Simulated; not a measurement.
**N on a Au(100) slab cut from the Fm-3m phase: an adsorbate along a line and in height**

Aim: map the energy of N on a Au(100) slab cut from the Fm-3m phase (3 atoms of substrate and one adsorbate in a 1 × 1 cell) over two coordinates, and find its wells, ridges and stiffness.

The COD cell was measured well above room temperature, so it is larger than a cold one.

Computed with an electronic-structure code (DFT PBE, scalar-relativistic, plane waves, PAW, unless a step's input says otherwise).

3 further runs of the same task are left out: 3 set aside as unsound or not needed.

**1. Starting point**

It takes space group Fm-3m (No. 225, cubic). The conventional cell has a = 4.158 Å, b = 4.158 Å, c = 4.158 Å, α = 90.00°, β = 90.00°, γ = 90.00°. Around Au (site symmetry m-3m) lie 12 Au at 2.94 Å.

As a file:

```
Au
1.0
     0.00000    2.07904    2.07904
     2.07904    0.00000    2.07904
     2.07904    2.07904    0.00000
Au
1
Direct
  0.00000 0.00000 0.00000
```

This cell was relaxed beforehand with the same method: volume 17.97 Å³/atom, gap on the mesh none (metal).

**2. The clean substrate in the cell of the map**

A dipole layer in the vacuum cancels the field that periodic copies would set up if the slab's two faces differ.

Input file input.yaml:

```yaml
crystal:
  lattice:
    - [2.9402049745, 0.0, 0.0]
    - [0.0, 2.9402049745, 0.0]
    - [0.0, 0.0, 21.11292422]
  atoms:
    - { symbol: Au, position: [0.5, 0.5, 0.1894574128] }
    - { symbol: Au, position: [0.0, 0.0, 0.286860953] }
    - { symbol: Au, position: [0.5, 0.5, 0.3842634083] }
basis:
  ecutwfc: 420
kpoints:
  mp_grid: { grid: [9, 9, 1] }
hamiltonian:
  xc: pbe
scf:
  occupations: { method: gaussian, width: 0.1 }
output:
  forces: true
  eigenvalues: true
efield:
  axis: 3
  dipole_correction: true
  ramp_width: 0.04
```

Run with:

```console
$ dft run input.yaml --threads 1 --pin off --max-ram 3072MiB --backend cpu --events-out ev --progress --plain --runs-dir out
```

Output:

```text
Warning: RAYON_NUM_THREADS=1 ignored (pool sized by the plan → 1); use --threads N
Engine: dft, aarch64-unknown-linux-gnu
Pseudopotentials: kind: paw
Pseudopotential: Au, paw, valence charge 19, recommended cutoff 420 eV (normal), Au.paw
Functional definition: PBE
  parameter kappa = 0.804
  parameter beta = 0.06672455060314922
  exchange = pbe_x(kappa = kappa, mu = beta*pi^2/3)
  correlation = pbe_c(beta = beta)
Crystal: 3 atoms, lattice volume = 182.517 Å³
Basis set: ecut = 420 eV, 3491 PW (Γ), exchange–correlation on 40×40×288 points (8 copies of the dense FFT grid, shifted against one another)
Bands: 35, of which v1, the nominal top of the filled ones, is band 29 counted from 1 (28 counted from 0)
Symmetry: 8 space group operations
k-points: 15 of 81
Non-local potential: Au, projectors of the file, l = 0: 3, l = 1: 2, l = 2: 2, l = 3: 1
PAW form: soft (Blöchl's): semilocal exchange-correlation on the pseudo side does not see the compensation charge
PAW one-centre angular grid: Au, 590 points (default); XC on 64 Gauss nodes
Initial density: superposition of atomic densities (neutral atoms: chi_scale 0, normalization atom), corrected by the library's trained network
Initial wavefunctions: pseudopotential atomic-orbital guess
Functional: x = pbe(κ = 0.804, μ = 0.2195149727645171), c = pbe(β = 0.06672455060314922)
SCF iter   1: F=—  HF=-39446.998975 eV  |F-HF|=—  |Δ(HF+E_count)|=         —  Δρ=1.97e-3  dr2=2.61e-2  ethr=1.77e-3  p=0.000 e·Å  D=8.03e-7 V/Å  ΔV_dip=-0.00 eV  dr2_dipole=5.07e-12  V_vac-E_F(+/−)=5.05/5.05 eV  ⟨swp⟩=8.0  Hψ=2364  notcnv=0
efield: sawtooth ramp at fractional position 0.7669 (placed from the atoms, in the widest stretch of the axis that holds none; the zero of the levels goes with the place), width 0.0400; the density the first Hamiltonian is built on has a dipole p = 0.000 e·Å; the dipole correction subtracts the counter field D = 8.03e-7 V/Å, which shifts the + side's vacuum level by -0.00 eV against the − side's; the planar-averaged density in the ramp window peaks in size at 1.5e-5 e/Å³
preconditioner: auto → LDOS  [metal: Δε(μ)=0.076 eV  Ē_g=8.484 eV  σ=0.100 eV  W_gap=0.41  n_scr=34 (ndim 8)  ℏωp=15.8 eV  f_vac=0.638  D(μ)=1.75/eV (n_scr^D=8)  β→1.0]
SCF iter   2: F=—  HF=-39447.005362 eV  |F-HF|=—  |Δ(HF+E_count)|=   6.39e-3  Δρ=1.55e-3  dr2=8.18e-3  ethr=4.58e-5  p=0.000 e·Å  D=2.56e-5 V/Å  ΔV_dip=-0.00 eV  dr2_dipole=2.06e-7  V_vac-E_F(+/−)=5.20/5.20 eV  ⟨swp⟩=2.9  Hψ=1303  notcnv=0  defer=16
SCF iter   3: F=—  HF=-39447.003714 eV  |F-HF|=—  |Δ(HF+E_count)|=   1.65e-3  Δρ=4.73e-4  dr2=8.59e-4  ethr=1.43e-5  p=0.000 e·Å  D=4.02e-5 V/Å  ΔV_dip=-0.00 eV  dr2_dipole=1.36e-8  V_vac-E_F(+/−)=5.18/5.18 eV  ⟨swp⟩=2.0  Hψ=796  notcnv=0  defer=16
SCF iter   4: F=—  HF=-39447.003575 eV  |F-HF|=—  |Δ(HF+E_count)|=   1.39e-4  Δρ=9.82e-5  dr2=7.71e-5  ethr=1.51e-6  p=0.000 e·Å  D=9.84e-6 V/Å  ΔV_dip=-0.00 eV  dr2_dipole=1.75e-10  V_vac-E_F(+/−)=5.20/5.20 eV  ⟨swp⟩=2.0  Hψ=741  notcnv=0  defer=16
SCF iter   5: F=—  HF=-39447.003510 eV  |F-HF|=—  |Δ(HF+E_count)|=   6.50e-5  Δρ=3.81e-5  dr2=4.89e-6  ethr=1.35e-7  p=0.000 e·Å  D=1.23e-5 V/Å  ΔV_dip=-0.00 eV  dr2_dipole=1.43e-9  V_vac-E_F(+/−)=5.21/5.21 eV  ⟨swp⟩=2.1  Hψ=715  notcnv=0  defer=16
SCF iter   6: F=—  HF=-39447.003510 eV  |F-HF|=—  |Δ(HF+E_count)|=   4.56e-7  Δρ=1.17e-5  dr2=3.17e-7  ethr=8.57e-9  p=0.000 e·Å  D=6.09e-7 V/Å  ΔV_dip=-0.00 eV  dr2_dipole=4.53e-10  V_vac-E_F(+/−)=5.21/5.21 eV  ⟨swp⟩=2.0  Hψ=722  notcnv=0  defer=16
SCF iter   7: F=-39447.003510 eV  HF=-39447.003510 eV  |F-HF|=1.60e-8  |Δ(HF+E_count)|=   3.05e-7  Δρ=6.11e-6  dr2=8.16e-8  ethr=1.75e-10  p=0.000 e·Å  D=4.79e-6 V/Å  ΔV_dip=-0.00 eV  dr2_dipole=2.93e-10  V_vac-E_F(+/−)=5.21/5.21 eV  ⟨swp⟩=12.1  Hψ=2634  notcnv=0
SCF 1 converged in 7 iterations: F = -39447.003510 eV  dr2 = 8.16e-8
SCF converged after 7 iterations
Free energy (F): -39447.003510 eV
Harris-Foulkes:  -39447.003510 eV  (|F-HF|=1.60e-8)
Internal energy: -39446.996169 eV  (E = F + TS)
E sigma→0 (E₀):  -39446.999840 eV
Entropy (-TS):   -0.007341 eV (-2.447 meV/atom)
Fermi energy:    1.902247 eV
Dipole field:    D = -0.000019 V/Å  (p = -0.000019 e·Å, saw-weighted, corrected)
Work function:   Φ+ = 5.2131 eV   Φ− = 5.2127 eV
Levels:          The Fermi level and band energies are counted from a zero that moves with the ramp; work functions are not
--- Per-component energies (eV) ---
  E_band       = -1641.434688
  E_kinetic    = 1811.786429
  E_local      = -67175.790985  (includes V_loc(G=0)·N_el)
  E_nonlocal   = 224.087097
  E_hartree    = 32703.173691
  E_xc         = -680.799870
  E_vxc        = -821.075702  (∫ρ·V_xc dr)
  E_paw        = -29121.302119  (= ΣΔE_a)
  E_vpaw       = -1086.838036  (= ΣTr[D̂ρ^β])
  E_aug_tail   = 0.004237  (compensation charges beyond the density's cutoff)
  E_efield     = 0.000000  (sawtooth field / dipole correction)
  E_vefield    = 0.000000  (∫n·V_field dr)
  E_ewald      = 22791.845351
  E_smearing   = -0.007341  (= −TS)
  E_closure    = -0.000000  (closes the sum)
  Σ components = -39447.003510   (vs F -39447.003510, Δ=0.00e0)
--- Forces (eV/Å), atoms counted from 1 ---
  atom   1  Au     0.00000000     0.00000000     0.07131658
  atom   2  Au     0.00000000     0.00000000    -0.00006732
  atom   3  Au    -0.00000000     0.00000000    -0.07130752
  max |Σ_I F_I| component: 5.83e-5 eV/Å
--- Band table (eV; the first three rows and the last of 15) ---
  k-point 0: bands = ["-103.0241", "-102.6613", "-102.6611", "-54.5090", "-54.4362", "-54.4362", "-54.0904", "-54.0904", "-54.0883", "-54.0883", "-54.0826", "-54.0726", "-6.2149", "-4.1057", "-3.9479", "-3.7360", "-2.8492", "-2.2691", "-1.7361", "-1.7361", "-1.1406", "-0.9179", "-0.5692", "-0.5692", "-0.5609", "0.0573", "0.3233", "0.3663", "0.3663", "1.2104", "3.6748", "6.8054", "7.2797", "7.7754", "9.2868"]
  k-point 1: bands = ["-103.0237", "-102.6609", "-102.6608", "-54.5078", "-54.4478", "-54.4352", "-54.1006", "-54.0996", "-54.0896", "-54.0878", "-54.0806", "-54.0726", "-5.9615", "-3.9183", "-3.7975", "-3.5691", "-2.7356", "-2.1577", "-1.8867", "-1.7063", "-1.0495", "-1.0160", "-0.9008", "-0.7088", "-0.3588", "-0.1245", "0.1108", "0.2222", "0.4280", "1.6049", "4.2445", "7.0019", "7.5165", "7.9610", "9.5127"]
  k-point 2: bands = ["-103.0228", "-102.6601", "-102.6599", "-54.5050", "-54.4769", "-54.4325", "-54.1277", "-54.1258", "-54.0875", "-54.0863", "-54.0762", "-54.0730", "-5.2954", "-3.7220", "-3.5693", "-2.9919", "-2.1786", "-1.9779", "-1.8811", "-1.6546", "-1.3021", "-1.2875", "-1.2338", "-0.6135", "-0.4284", "-0.3879", "0.0303", "0.1294", "0.4212", "2.4392", "5.4759", "7.5018", "8.2079", "8.2434", "8.9269"]
  k-point 14: bands = ["-103.0182", "-102.6556", "-102.6554", "-54.5204", "-54.5203", "-54.4850", "-54.1720", "-54.1716", "-54.1683", "-54.1678", "-54.0671", "-54.0670", "-3.8579", "-3.5335", "-3.4903", "-3.4857", "-2.7456", "-2.0017", "-1.9735", "-0.6010", "-0.1909", "-0.1857", "-0.1388", "0.0746", "0.3771", "0.6878", "0.7722", "3.6807", "5.1951", "5.8160", "7.0304", "8.0999", "8.6525", "8.8112", "10.0094"]
```

Wall time 7.5 s (1 thread of Arm Neoverse V1, shared host); peak memory 0.35 GiB.

From the log: work function 5.21 eV.

Plane-averaged electrostatic potential energy of an electron across the slab, counted from the Fermi level:

(z (Å), V (eV)): (0.00, 5.21), (0.29, 5.21), (0.59, 5.21), (0.88, 5.20), (1.17, 5.19), (1.47, 5.17), (1.76, 5.11), (2.05, 4.98), (2.35, 4.69), (2.64, 4.01), (2.93, 2.41), (3.23, -1.99), (3.52, -8.38), (3.81, -12.28), (4.11, -12.79), (4.40, -10.08), (4.69, -4.66), (4.98, -0.85), (5.28, -3.23), (5.57, -8.94), (5.86, -12.64), (6.16, -13.12), (6.45, -10.42), (6.74, -4.94), (7.04, -0.89), (7.33, -3.00), (7.62, -8.60), (7.92, -12.31), (8.21, -12.78), (8.50, -9.96), (8.80, -4.00), (9.09, 1.49), (9.38, 3.66), (9.68, 4.54), (9.97, 4.92), (10.26, 5.08), (10.56, 5.15), (10.85, 5.19), (11.14, 5.20), (11.44, 5.21), (11.73, 5.21), (12.02, 5.21), (12.32, 5.21), (12.61, 5.21), (12.90, 5.21), (13.20, 5.21), (13.49, 5.21), (13.78, 5.21), (14.08, 5.21)

**3. Setting up the map**

Atoms count from 1 in the order of the input.

N is moved along a line over the surface and along the normal, above a rigid substrate.

The axes are (1) position of N4 along the diagonal of the surface cell, from above Au3: 6 values from 0.00 to 3.47 Å, periodic; (2) height of N4 above the plane of Au3: 8 values from −0.30 to 3.83 Å.

Nothing else is relaxed. Points are written as (first, second).

Of the runs on the grid, 8 are shown in the steps below; the others differ only in the two coordinates.

**4. Grid point (2.08 Å, −0.30 Å)**

Edit input.yaml of step 2 so:

```diff
@@ -9,2 +9,3 @@
     - { symbol: Au, position: [0.5, 0.5, 0.3842634083] }
+    - { symbol: "N", position: [1.0, 1.0, 0.3700541023] }
 basis:
```

Run with:

```console
$ dft run input.yaml --threads 1 --pin off --max-ram 3072MiB --backend cpu --events-out ev --progress --plain --runs-dir out
```

Output, shortened:

```text
Warning: RAYON_NUM_THREADS=1 ignored (pool sized by the plan → 1); use --threads N
[...]
[... 2 set-up lines as earlier in the session ...]
Pseudopotential: N, paw, valence charge 5, recommended cutoff 420 eV (normal), N.paw
[... 1 set-up line as earlier in the session ...]
[...]
Crystal: 4 atoms, lattice volume = 182.517 Å³
Basis set: ecut = 420 eV, 3491 PW (Γ), exchange–correlation on 40×40×288 points (8 copies of the dense FFT grid, shifted against one another)
Bands: 38, of which v1, the nominal top of the filled ones, is band 31 counted from 1 (30 counted from 0)
[... 1 set-up line as earlier in the session ...]
Space group: P4mm (ITA 99), of the structure as read, at distance tolerance 5.7e-5 Å
k-points: 15 of 81
[...]
SCF iter   9: F=-39826.171427 eV  HF=-39826.171427 eV  |F-HF|=1.41e-7  |Δ(HF+E_count)|=   9.80e-7  Δρ=5.17e-6  dr2=5.82e-8  ethr=1.61e-10  p=0.029 e·Å  D=2.91e-2 V/Å  ΔV_dip=-0.61 eV  dr2_dipole=1.69e-11  V_vac-E_F(+/−)=4.38/4.99 eV  ⟨swp⟩=14.4  Hψ=3002  notcnv=0
[...]
SCF converged after 9 iterations
Free energy (F): -39826.171427 eV
[...]
E sigma→0 (E₀):  -39826.167167 eV
Entropy (-TS):   -0.008520 eV (-2.130 meV/atom)
Fermi energy:    3.042028 eV
Dipole field:    D = 0.029120 V/Å  (p = 0.029372 e·Å, saw-weighted, corrected)
Work function:   Φ+ = 4.3759 eV   Φ− = 4.9907 eV
Levels:          The Fermi level and band energies are counted from a zero that moves with the ramp; work functions are not
[...]
--- Forces (eV/Å), atoms counted from 1 ---
  atom   1  Au    -0.00000000     0.00000000    -0.31869880
  atom   2  Au     0.00000000     0.00000000   -10.87227783
  atom   3  Au    -0.00000000     0.00000000     2.91507520
  atom   4  N      0.00000000     0.00000000     8.27591620
[...]
--- Band table (eV; the first three rows and the last of 15) ---
[...]
```

Run time: 10 s. Hardware: 1 thread of Arm Neoverse V1, shared host; peak memory 0.36 GiB.

This gives work function 4.38 eV (top face), 4.99 eV (bottom face); dipole along +c 0.029 e·Å per cell.

**5. The run at (2.08 Å, 0.97 Å)**

Edit input.yaml of step 4 so:

```diff
@@ -9,3 +9,3 @@
     - { symbol: Au, position: [0.5, 0.5, 0.3842634083] }
-    - { symbol: "N", position: [1.0, 1.0, 0.3700541023] }
+    - { symbol: "N", position: [1.0, 1.0, 0.4302068309] }
 basis:
```

Run with:

```console
$ dft run input.yaml --threads 1 --pin off --max-ram 3072MiB --backend cpu --events-out ev --progress --plain --runs-dir out
```

Output, shortened:

```text
[...]
SCF converged after 9 iterations
Free energy (F): -39827.351528 eV
[...]
E sigma→0 (E₀):  -39827.342965 eV
Entropy (-TS):   -0.017127 eV (-4.282 meV/atom)
Fermi energy:    2.223750 eV
Dipole field:    D = -0.061062 V/Å  (p = -0.061591 e·Å, saw-weighted, corrected)
Work function:   Φ+ = 6.3358 eV   Φ− = 5.0467 eV
Levels:          The Fermi level and band energies are counted from a zero that moves with the ramp; work functions are not
[...]
--- Forces (eV/Å), atoms counted from 1 ---
  atom   1  Au     0.00000000     0.00000000     0.06787376
  atom   2  Au     0.00000000     0.00000000    -0.62440399
  atom   3  Au     0.00000000     0.00000000     1.87176918
  atom   4  N     -0.00000000     0.00000000    -1.31517597
[...]
--- Band table (eV; the first three rows and the last of 15) ---
[...]
```

Wall time 9.9 s (1 thread of Arm Neoverse V1, shared host); peak memory 0.36 GiB.

This gives work function 6.34 eV (top face), 5.05 eV (bottom face); dipole along +c -0.062 e·Å per cell.

[end of part 1 of 2]
